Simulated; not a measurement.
# RbBH₄: a line through a two-coordinate scan

Aim: follow the energy of RbBH4 (F-43m, No. 216; 6 atoms in the cell) along one coordinate, volume per atom, with the other held at c/a of the conventional cell = 1.000.

Computed with an electronic-structure code (DFT PBE, scalar-relativistic, plane waves, PAW, unless a step's input says otherwise).

16 further runs of the same task are left out: 16 set aside as unsound or not needed.

**1. Starting point**

The structure is cubic, space group F-43m (No. 216). Conventional cell: a = 7.030 Å, b = 7.030 Å, c = 7.030 Å, α = 90.00°, β = 90.00°, γ = 90.00°. Rb (site symmetry -43m) has 12 H at 2.98 Å as nearest neighbours. B (site symmetry -43m) has 4 H at 1.23 Å as nearest neighbours. H (site symmetry 3m) has 1 B at 1.23 Å as nearest neighbours.

Coordinates:

```
CELL_PARAMETERS angstrom
0.00000 3.51503 3.51503
3.51503 0.00000 3.51503
3.51503 3.51503 0.00000
ATOMIC_POSITIONS crystal
Rb 0.00000 0.00000 0.00000
B 0.50000 0.50000 0.50000
H 0.60110 0.60110 0.60110
H 0.19671 0.60110 0.60110
H 0.60110 0.60110 0.19671
H 0.60110 0.19671 0.60110
```

It goes back to an entry of the Materials Project, which need not be the stable form.

This cell was relaxed beforehand with the same method: volume 14.48 Å³/atom, gap on the mesh 6.11 eV.

**2. The scan**

The energy is mapped over volume and the cell's shape.

First coordinate, volume per atom: 7 values from 12.16 to 16.79 Å³. Second coordinate, c/a of the conventional cell: 7 values from 0.886 to 1.128.

Nothing else is relaxed (fractional coordinates fixed). Energies count from the relaxed crystal. Points are written as (first, second).

**3. Grid point (12.16 Å³, 1.000)**

File input.yaml:

```yaml
crystal:
  lattice:
    - [0.0, 3.3165377367, 3.3165377367]
    - [3.3165377367, 0.0, 3.3165377367]
    - [3.3165377367, 3.3165377367, 0.0]
  atoms:
    - { symbol: Rb, position: [0.0, 0.0, 0.0] }
    - { symbol: B, position: [0.5, 0.5, 0.5] }
    - { symbol: H, position: [0.6010972878, 0.6010972878, 0.6010972878] }
    - { symbol: H, position: [0.1967081367, 0.6010972878, 0.6010972878] }
    - { symbol: H, position: [0.6010972878, 0.6010972878, 0.1967081367] }
    - { symbol: H, position: [0.6010972878, 0.1967081367, 0.6010972878] }
basis:
  ecutwfc: 520.0
kpoints:
  mp_grid: { grid: [6, 6, 6] }
hamiltonian:
  xc: pbe
scf:
  occupations: { method: gaussian, width: 0.05 }
output:
  forces: true
  stress: true
  eigenvalues: true
```

Launch:

```sh
$ dft run input.yaml --threads 1 --pin off --max-ram 2048MiB --backend cpu --events-out ev --progress --plain --runs-dir out
```

The log of the run, shortened:

```text
Warning: RAYON_NUM_THREADS=1 ignored (pool sized by the plan → 1); use --threads N
[...]
Pseudopotentials: kind: paw
Pseudopotential: Rb, paw, valence charge 9, recommended cutoff 420 eV (normal), Rb.paw
Pseudopotential: B, paw, valence charge 3, recommended cutoff 420 eV (normal), B.paw
Pseudopotential: H, paw, valence charge 1, recommended cutoff 420 eV (normal), H.paw
Functional definition: PBE
[...]
Crystal: 6 atoms, lattice volume = 72.960 Å³
Basis set: ecut = 520 eV, 1989 PW (Γ), exchange–correlation on 72×72×72 points (8 copies of the dense FFT grid, shifted against one another)
Bands: 14, of which v1, the nominal top of the filled ones, is band 8 counted from 1 (7 counted from 0)
Symmetry: 24 space group operations
Space group: F-43m (ITA 216), of the structure as read, at distance tolerance 4.2e-5 Å
k-points: 16 of 216 (time reversal used)
[...]
SCF iter   1: F=—  HF=-3488.842965 eV  |F-HF|=—  |Δ(HF+E_count)|=         —  Δρ=1.08e-3  dr2=1.29e-3  ethr=1.77e-3  ⟨swp⟩=6.4  Hψ=1552  notcnv=0
[...]
SCF iter   6: F=-3488.844879 eV  HF=-3488.844879 eV  |F-HF|=4.82e-10  |Δ(HF+E_count)|=   5.36e-8  Δρ=6.47e-7  dr2=3.20e-10  ethr=1.15e-10  ⟨swp⟩=6.4  Hψ=1085  notcnv=0
[...]
SCF converged after 6 iterations
Free energy (F): -3488.844879 eV
[...]
E sigma→0 (E₀):  -3488.844879 eV
Fermi energy:    2.756178 eV
[...]
--- Forces (eV/Å), atoms counted from 1 ---
  atom   1  Rb     0.00000000    -0.00000000    -0.00000000
  atom   2  B      0.00000000    -0.00000000    -0.00000000
  atom   3  H      0.84574194     0.84574194     0.84574194
  atom   4  H      0.84574194    -0.84574194    -0.84574194
  atom   5  H     -0.84574194    -0.84574194     0.84574194
  atom   6  H     -0.84574194     0.84574194    -0.84574194
[...]
--- Stress (GPa, compression-positive) ---
        7.657033       0.000000      -0.000000
        0.000000       7.657033       0.000000
       -0.000000       0.000000       7.657033
  P = ⅓ Tr σ = 7.6570 GPa (76.570 kbar)
--- Band table (eV; the first three rows and the last of 16) ---
  k-point 0: bands = ["-23.6276", "-7.6987", "-7.6987", "-7.6987", "-6.3184", "-0.3319", "-0.3319", "-0.3319", "6.6217", "7.6034", "7.6034", "7.6034", "9.2414"]
[...]
```

Run time: 2.7 s. Hardware: 1 thread of Arm Neoverse V1, shared host; peak memory 0.32 GiB.

Energy on the map's scale: 48.9 meV/atom.

**4. The run at (13.71 Å³, 1.000)**

Changes to input.yaml since step 3:

```diff
@@ -2,5 +2,5 @@
   lattice:
-    - [0.0, 3.3165377367, 3.3165377367]
-    - [3.3165377367, 0.0, 3.3165377367]
-    - [3.3165377367, 3.3165377367, 0.0]
+    - [0.0, 3.4514381738, 3.4514381738]
+    - [3.4514381738, 0.0, 3.4514381738]
+    - [3.4514381738, 3.4514381738, 0.0]
   atoms:
```

Launch:

```sh
$ dft run input.yaml --threads 1 --pin off --max-ram 2048MiB --backend cpu --events-out ev --progress --plain --runs-dir out
```

The log of the run, shortened:

```text
Warning: RAYON_NUM_THREADS=1 ignored (pool sized by the plan → 1); use --threads N
[...]
Pseudopotentials: kind: paw
Pseudopotential: Rb, paw, valence charge 9, recommended cutoff 420 eV (normal), Rb.paw
Pseudopotential: B, paw, valence charge 3, recommended cutoff 420 eV (normal), B.paw
Pseudopotential: H, paw, valence charge 1, recommended cutoff 420 eV (normal), H.paw
Functional definition: PBE
[...]
Crystal: 6 atoms, lattice volume = 82.230 Å³
Basis set: ecut = 520 eV, 2229 PW (Γ), exchange–correlation on 80×80×80 points (8 copies of the dense FFT grid, shifted against one another)
Bands: 14, of which v1, the nominal top of the filled ones, is band 8 counted from 1 (7 counted from 0)
Symmetry: 24 space group operations
Space group: F-43m (ITA 216), of the structure as read, at distance tolerance 4.3e-5 Å
k-points: 16 of 216 (time reversal used)
[...]
SCF converged after 6 iterations
Free energy (F): -3489.110338 eV
[...]
E sigma→0 (E₀):  -3489.110338 eV
Fermi energy:    2.147875 eV
[...]
--- Forces (eV/Å), atoms counted from 1 ---
  atom   1  Rb     0.00000000    -0.00000000    -0.00000000
  atom   2  B      0.00000000    -0.00000000     0.00000000
  atom   3  H      0.24403070     0.24403070     0.24403070
  atom   4  H      0.24403070    -0.24403070    -0.24403070
  atom   5  H     -0.24403070    -0.24403070     0.24403070
  atom   6  H     -0.24403070     0.24403070    -0.24403070
[...]
--- Stress (GPa, compression-positive) ---
        1.985333      -0.000000      -0.000000
        0.000000       1.985333       0.000000
       -0.000000       0.000000       1.985333
  P = ⅓ Tr σ = 1.9853 GPa (19.853 kbar)
--- Band table (eV; the first three rows and the last of 16) ---
  k-point 0: bands = ["-24.5212", "-8.5885", "-8.5885", "-8.5885", "-6.6264", "-0.9184", "-0.9184", "-0.9184", "5.4687", "6.8229", "6.8229", "6.8229", "8.3547"]
[...]
```

It took 2.8 s on 1 thread of Arm Neoverse V1, shared host; peak memory 0.33 GiB.

On the map this point reads 4.7 meV/atom.

**5. The run at (15.25 Å³, 1.000)**

Changes to input.yaml since step 4:

```diff
@@ -2,5 +2,5 @@
   lattice:
-    - [0.0, 3.4514381738, 3.4514381738]
-    - [3.4514381738, 0.0, 3.4514381738]
-    - [3.4514381738, 3.4514381738, 0.0]
+    - [0.0, 3.57646687, 3.57646687]
+    - [3.57646687, 0.0, 3.57646687]
+    - [3.57646687, 3.57646687, 0.0]
   atoms:
@@ -24 +24,5 @@
   eigenvalues: true
+  write_density: true
+  write_potential: true
+  elf: true
+  volumetric_format: npy
```

Launch:

```sh
$ dft run input.yaml --threads 1 --pin off --max-ram 2048MiB --backend cpu --events-out ev --progress --plain --runs-dir out
```

The log of the run:

```text
Warning: RAYON_NUM_THREADS=1 ignored (pool sized by the plan → 1); use --threads N
Engine: dft, aarch64-unknown-linux-gnu
Pseudopotentials: kind: paw
Pseudopotential: Rb, paw, valence charge 9, recommended cutoff 420 eV (normal), Rb.paw
Pseudopotential: B, paw, valence charge 3, recommended cutoff 420 eV (normal), B.paw
Pseudopotential: H, paw, valence charge 1, recommended cutoff 420 eV (normal), H.paw
Functional definition: PBE
  parameter kappa = 0.804
  parameter beta = 0.06672455060314922
  exchange = pbe_x(kappa = kappa, mu = beta*pi^2/3)
  correlation = pbe_c(beta = beta)
Crystal: 6 atoms, lattice volume = 91.494 Å³
Basis set: ecut = 520 eV, 2445 PW (Γ), exchange–correlation on 80×80×80 points (8 copies of the dense FFT grid, shifted against one another)
Bands: 14, of which v1, the nominal top of the filled ones, is band 8 counted from 1 (7 counted from 0)
Symmetry: 24 space group operations
Space group: F-43m (ITA 216), of the structure as read, at distance tolerance 4.5e-5 Å
k-points: 16 of 216 (time reversal used)
Non-local potential: Rb, projectors of the file, l = 0: 3, l = 1: 2, l = 2: 2
Non-local potential: B, projectors of the file, l = 0: 2, l = 1: 2, l = 2: 1
Non-local potential: H, projectors of the file, l = 0: 2, l = 1: 1
PAW form: soft (Blöchl's): semilocal exchange-correlation on the pseudo side does not see the compensation charge
PAW one-centre angular grid: Rb, 110 points (default); XC on 64 Gauss nodes
PAW one-centre angular grid: B, 110 points (default); XC on 64 Gauss nodes
PAW one-centre angular grid: H, 110 points (default); XC on 64 Gauss nodes
Initial density: superposition of atomic densities (neutral atoms: chi_scale 0, normalization atom), corrected by the library's trained network
Initial wavefunctions: pseudopotential atomic-orbital guess
Functional: x = pbe(κ = 0.804, μ = 0.2195149727645171), c = pbe(β = 0.06672455060314922)
SCF iter   1: F=—  HF=-3489.113489 eV  |F-HF|=—  |Δ(HF+E_count)|=         —  Δρ=8.24e-4  dr2=7.63e-4  ethr=1.77e-3  ⟨swp⟩=6.2  Hψ=1553  notcnv=0
preconditioner: auto → none  [insulator: Δε(μ)=5.922 eV  Ē_g=13.102 eV  σ=0.050 eV  W_gap=1.00  n_scr=14 (ndim 8)  ℏωp=14.5 eV  f_vac=0.095  D(μ)=0.00/eV (n_scr^D=0)  ε∞_Penn≈2.2]
SCF iter   2: F=—  HF=-3489.115238 eV  |F-HF|=—  |Δ(HF+E_count)|=   1.75e-3  Δρ=4.40e-4  dr2=1.76e-4  ethr=4.77e-6  ⟨swp⟩=2.2  Hψ=541  notcnv=0  defer=8
SCF iter   3: F=—  HF=-3489.115898 eV  |F-HF|=—  |Δ(HF+E_count)|=   6.60e-4  Δρ=1.80e-4  dr2=3.39e-5  ethr=1.10e-6  ⟨swp⟩=2.0  Hψ=351  notcnv=0  defer=8
SCF iter   4: F=—  HF=-3489.115964 eV  |F-HF|=—  |Δ(HF+E_count)|=   6.64e-5  Δρ=4.02e-5  dr2=1.22e-6  ethr=2.12e-7  ⟨swp⟩=2.0  Hψ=287  notcnv=0  defer=8
iter 5 did not close the SCF: its close was put off for the readings that it lacked (scf_convergence_deferred on its scf_iter line)
SCF iter   5: F=-3489.115971 eV  HF=-3489.115971 eV  |F-HF|=1.15e-7  |Δ(HF+E_count)|=   6.53e-6  Δρ=6.43e-6  dr2=1.60e-8  ethr=7.65e-9  ⟨swp⟩=2.0  Hψ=312  notcnv=0  defer=8
SCF iter   6: F=-3489.115971 eV  HF=-3489.115971 eV  |F-HF|=1.67e-10  |Δ(HF+E_count)|=   1.34e-7  Δρ=1.08e-6  dr2=9.90e-10  ethr=9.98e-11  ⟨swp⟩=11.2  Hψ=1683  notcnv=0
SCF 1 converged in 6 iterations: F = -3489.115971 eV  dr2 = 9.90e-10
SCF converged after 6 iterations
Free energy (F): -3489.115971 eV
Harris-Foulkes:  -3489.115971 eV  (|F-HF|=1.67e-10)
Internal energy: -3489.115971 eV  (E = F + TS)
E sigma→0 (E₀):  -3489.115971 eV
Fermi energy:    1.590313 eV
--- Per-component energies (eV) ---
  E_band       = -130.053020
  E_kinetic    = 295.919203
  E_local      = -745.614943  (includes V_loc(G=0)·N_el)
  E_nonlocal   = 190.615574
  E_hartree    = 196.557741
  E_xc         = -199.061558
  E_vxc        = -221.750742  (∫ρ·V_xc dr)
  E_paw        = -2698.760972  (= ΣΔE_a)
  E_vpaw       = -42.336822  (= ΣTr[D̂ρ^β])
  E_aug_tail   = -0.001238  (compensation charges beyond the density's cutoff)
  E_ewald      = -528.769777
  E_smearing   = -0.000000  (= −TS)
  E_closure    = -0.000000  (closes the sum)
  Σ components = -3489.115971   (vs F -3489.115971, Δ=0.00e0)
--- Forces (eV/Å), atoms counted from 1 ---
  atom   1  Rb     0.00000000    -0.00000000    -0.00000000
  atom   2  B      0.00000000     0.00000000     0.00000000
  atom   3  H     -0.21178261    -0.21178261    -0.21178261
  atom   4  H     -0.21178261     0.21178261     0.21178261
  atom   5  H      0.21178261     0.21178261    -0.21178261
  atom   6  H      0.21178261    -0.21178261     0.21178261
  max |Σ_I F_I| component: 1.39e-16 eV/Å
--- Stress (GPa, compression-positive) ---
       -1.518500      -0.000000      -0.000000
       -0.000000      -1.518500       0.000000
       -0.000000       0.000000      -1.518500
  P = ⅓ Tr σ = -1.5185 GPa (-15.185 kbar)
--- Band table (eV; the first three rows and the last of 16) ---
  k-point 0: bands = ["-25.2625", "-9.3245", "-9.3245", "-9.3245", "-6.8460", "-1.3748", "-1.3748", "-1.3748", "4.5549", "6.1832", "6.1832", "6.1832", "7.6299", "7.6299"]
  k-point 1: bands = ["-25.2613", "-9.3853", "-9.3268", "-9.3268", "-6.7183", "-1.6144", "-1.4246", "-1.4246", "4.9485", "6.0078", "6.4342", "6.4342", "7.9589", "7.9589"]
  k-point 2: bands = ["-25.2591", "-9.4951", "-9.3311", "-9.3311", "-6.4608", "-2.0646", "-1.5211", "-1.5211", "5.5249", "6.3011", "7.1775", "7.1775", "8.6705", "8.6705"]
  k-point 15: bands = ["-25.2565", "-9.4339", "-9.3934", "-9.3917", "-6.4611", "-2.0375", "-1.6326", "-1.5164", "5.2858", "6.8503", "7.0155", "8.6237", "9.0292", "9.6876"]
```

Wall time 4.3 s (1 thread of Arm Neoverse V1, shared host); peak memory 0.35 GiB.

Axes a, b and c in the maps are those of this run's conventional cell (a, b, c = 7.153, 7.153, 7.153 Å).

Density in a lattice plane of the grid's cell (edges 7.15 and 7.15 Å, at 0.000 of the third edge), which holds Rb and B.

Ten even steps from ' ' (0.01 e/Å³) to '@' (2.06 e/Å³):
```
@@@@%%--          ..----::----..          --%%@@
##**--..          ..::::::::::..          ..--**
::....              ..........              ....
                                                
                                                
                                                
......              ....::....              ....
::::::..          ..--**##**--..          ..::::
::----..          --%%@@@@@@%%--          ..----
..::--..        ..==@@%%==%%@@==..        ..--::
::----..          --%%@@@@@@%%--          ..----
::::::..          ..--**##**--..          ..::::
......              ....::....              ....
                                                
                                                
                                                
::....              ..........              ....
##**--..          ..::::::::::..          ..--**
@@@@%%--          ..----::----..          --%%@@
==%%@@==..        ..--::..::--..        ..==@@%%
```
Columns run along the first of these edges and rows up along the second, over one cell in 24 and 20 even steps from the bottom left corner. Atoms in the plane (fractional): Rb at (0.00, 0.00), Rb at (0.50, 0.50), B at (0.00, 0.50), B at (0.50, 0.00).

ELF in the same plane.

Ten even steps from '0' (0.01) to '9' (0.88):
```
479960036874147863006997
999830059997579995003899
886300059997579995000368
110000026754346762000001
000000000000000000000000
345762000001110000026754
579995000368886300059997
579995003899999830059997
147863006997479960036874
005652017993039971025650
147863006997479960036874
579995003899999830059997
579995000368886300059997
346762000001110000026754
000000000000000000000000
110000026754345762000001
886300059997579995000368
999830059997579995003899
479960036874147863006997
039971025650005652017993
```
Columns run along the first of these edges and rows up along the second, over one cell in 24 and 20 even steps from the bottom left corner. Atoms in the plane (fractional): Rb at (0.00, 0.00), Rb at (0.50, 0.50), B at (0.00, 0.50), B at (0.50, 0.00).

Both are smooth fields of the valence electrons: close to the nuclei they are not physical.

The highest ELF values outside the cores: 1.00 at H.

Energy on the map's scale: 3.7 meV/atom.

**6. Point (16.02 Å³, 1.000)**

Changes to input.yaml since step 5:

```diff
@@ -2,5 +2,5 @@
   lattice:
-    - [0.0, 3.57646687, 3.57646687]
-    - [3.57646687, 0.0, 3.57646687]
-    - [3.57646687, 3.57646687, 0.0]
+    - [0.0, 3.6358304711, 3.6358304711]
+    - [3.6358304711, 0.0, 3.6358304711]
+    - [3.6358304711, 3.6358304711, 0.0]
   atoms:
@@ -24,5 +24 @@
   eigenvalues: true
-  write_density: true
-  write_potential: true
-  elf: true
-  volumetric_format: npy
```

Launch:

```sh
$ dft run input.yaml --threads 1 --pin off --max-ram 2048MiB --backend cpu --events-out ev --progress --plain --runs-dir out
```

The log of the run, shortened:

```text
Warning: RAYON_NUM_THREADS=1 ignored (pool sized by the plan → 1); use --threads N
[...]
Pseudopotentials: kind: paw
Pseudopotential: Rb, paw, valence charge 9, recommended cutoff 420 eV (normal), Rb.paw
Pseudopotential: B, paw, valence charge 3, recommended cutoff 420 eV (normal), B.paw
Pseudopotential: H, paw, valence charge 1, recommended cutoff 420 eV (normal), H.paw
Functional definition: PBE
[...]
Crystal: 6 atoms, lattice volume = 96.126 Å³
Basis set: ecut = 520 eV, 2637 PW (Γ), exchange–correlation on 80×80×80 points (8 copies of the dense FFT grid, shifted against one another)
Bands: 14, of which v1, the nominal top of the filled ones, is band 8 counted from 1 (7 counted from 0)
Symmetry: 24 space group operations
Space group: F-43m (ITA 216), of the structure as read, at distance tolerance 4.6e-5 Å
k-points: 16 of 216 (time reversal used)
[...]
SCF converged after 6 iterations
Free energy (F): -3489.053612 eV
[...]
E sigma→0 (E₀):  -3489.053612 eV
Fermi energy:    1.299866 eV
[...]
--- Forces (eV/Å), atoms counted from 1 ---
  atom   1  Rb     0.00000000    -0.00000000     0.00000000
  atom   2  B      0.00000000    -0.00000000    -0.00000000
  atom   3  H     -0.39854847    -0.39854847    -0.39854847
  atom   4  H     -0.39854847     0.39854847     0.39854847
  atom   5  H      0.39854847     0.39854847    -0.39854847
  atom   6  H      0.39854847    -0.39854847     0.39854847
[...]
--- Stress (GPa, compression-positive) ---
       -2.749121       0.000000      -0.000000
       -0.000000      -2.749121       0.000000
       -0.000000       0.000000      -2.749121
  P = ⅓ Tr σ = -2.7491 GPa (-27.491 kbar)
--- Band table (eV; the first three rows and the last of 16) ---
  k-point 0: bands = ["-25.5885", "-9.6479", "-9.6479", "-9.6479", "-6.9324", "-1.5664", "-1.5664", "-1.5664", "4.1657", "5.9040", "5.9040", "5.9040", "7.3141"]
[...]
```

Wall time 3.1 s (1 thread of Arm Neoverse V1, shared host); peak memory 0.31 GiB.

On the map this point reads 14.1 meV/atom.

**7. Grid point (16.79 Å³, 1.000)**

Changes to input.yaml since step 6:

```diff
@@ -2,5 +2,5 @@
   lattice:
-    - [0.0, 3.6358304711, 3.6358304711]
-    - [3.6358304711, 0.0, 3.6358304711]
-    - [3.6358304711, 3.6358304711, 0.0]
+    - [0.0, 3.6933163977, 3.6933163977]
+    - [3.6933163977, 0.0, 3.6933163977]
+    - [3.6933163977, 3.6933163977, 0.0]
   atoms:
```

Launch:

```sh
$ dft run input.yaml --threads 1 --pin off --max-ram 2048MiB --backend cpu --events-out ev --progress --plain --runs-dir out
```

The log of the run, shortened:

```text
Warning: RAYON_NUM_THREADS=1 ignored (pool sized by the plan → 1); use --threads N
[...]
Pseudopotentials: kind: paw
Pseudopotential: Rb, paw, valence charge 9, recommended cutoff 420 eV (normal), Rb.paw
Pseudopotential: B, paw, valence charge 3, recommended cutoff 420 eV (normal), B.paw
Pseudopotential: H, paw, valence charge 1, recommended cutoff 420 eV (normal), H.paw
Functional definition: PBE
[...]
Crystal: 6 atoms, lattice volume = 100.758 Å³
Basis set: ecut = 520 eV, 2733 PW (Γ), exchange–correlation on 80×80×80 points (8 copies of the dense FFT grid, shifted against one another)
Bands: 14, of which v1, the nominal top of the filled ones, is band 8 counted from 1 (7 counted from 0)
Symmetry: 24 space group operations
Space group: F-43m (ITA 216), of the structure as read, at distance tolerance 4.7e-5 Å
k-points: 16 of 216 (time reversal used)
[...]
SCF converged after 6 iterations
Free energy (F): -3488.959415 eV
[...]
E sigma→0 (E₀):  -3488.959415 eV
Fermi energy:    1.037640 eV
[...]
--- Forces (eV/Å), atoms counted from 1 ---
  atom   1  Rb     0.00000000    -0.00000000    -0.00000000
  atom   2  B      0.00000000    -0.00000000     0.00000000
  atom   3  H     -0.56309580    -0.56309580    -0.56309580
  atom   4  H     -0.56309580     0.56309580     0.56309580
  atom   5  H      0.56309580     0.56309580    -0.56309580
  atom   6  H      0.56309580    -0.56309580     0.56309580
[...]
--- Stress (GPa, compression-positive) ---
       -3.729901       0.000000      -0.000000
        0.000000      -3.729901       0.000000
       -0.000000       0.000000      -3.729901
  P = ⅓ Tr σ = -3.7299 GPa (-37.299 kbar)
--- Band table (eV; the first three rows and the last of 16) ---
  k-point 0: bands = ["-25.8896", "-9.9465", "-9.9465", "-9.9465", "-7.0066", "-1.7384", "-1.7384", "-1.7384", "3.8131", "5.6472", "5.6472", "5.6472", "7.0239"]
[...]
```

It took 3.2 s on 1 thread of Arm Neoverse V1, shared host; peak memory 0.31 GiB.

On the map this point reads 29.8 meV/atom.

**8. Results**

| volume per atom (Å³) | step | energy (meV/atom) | slope (meV/atom per Å³) | pressure (GPa) | band gap on the k-mesh (eV) | largest force on an atom (eV/Å) |
| --- | --- | --- | --- | --- | --- | --- |
| 12.16 | 3 | 48.9 | −48 | 7.7 | 6.18 | 1.47 |
| 12.93 | – | 20.0 | −28 | 4.5 | 6.16 | 0.91 |
| 13.71 | 4 | 4.7 | −12 | 2.0 | 6.13 | 0.42 |
| 14.48 | – | 0.0 | 0 | 0.0 | 6.11 | 0.00 |
| 15.25 | 5 | 3.7 | 9 | −1.5 | 5.93 | 0.37 |
| 16.02 | 6 | 14.1 | 17 | −2.7 | 5.73 | 0.69 |
| 16.79 | 7 | 29.8 | 23 | −3.7 | 5.55 | 0.97 |

Energies count from the relaxed crystal. Rows without a step come from runs not printed here or follow by symmetry. Slopes come from the forces (and the stress, where the cell changes), not from differences of energies.

**Reading.** The lowest point of the line is at 14.48 Å³, 0.0 meV/atom from the zero. A fit to energies and slopes at the lowest point and its two neighbours puts the minimum at 14.489 Å³, with a curvature of about 14 meV/atom per (Å³)². V·d²E/dV² there is about 32 GPa, a bulk modulus under this line's constraint. The well is lopsided: two grid steps out, the energy rises by 20.0 meV/atom towards smaller values and 14.1 meV/atom towards larger ones. The highest point computed, at 12.16 Å³, lies 48.9 meV/atom above the lowest. This is one cut through a surface in two coordinates; it holds the lowest point sampled, which need not be a minimum. A rigid map gives upper bounds: relaxing the other coordinates can only lower a point.

These are semilocal Kohn-Sham gaps, which aren't the measured quantity. Such gaps usually fall short of the measured ones.
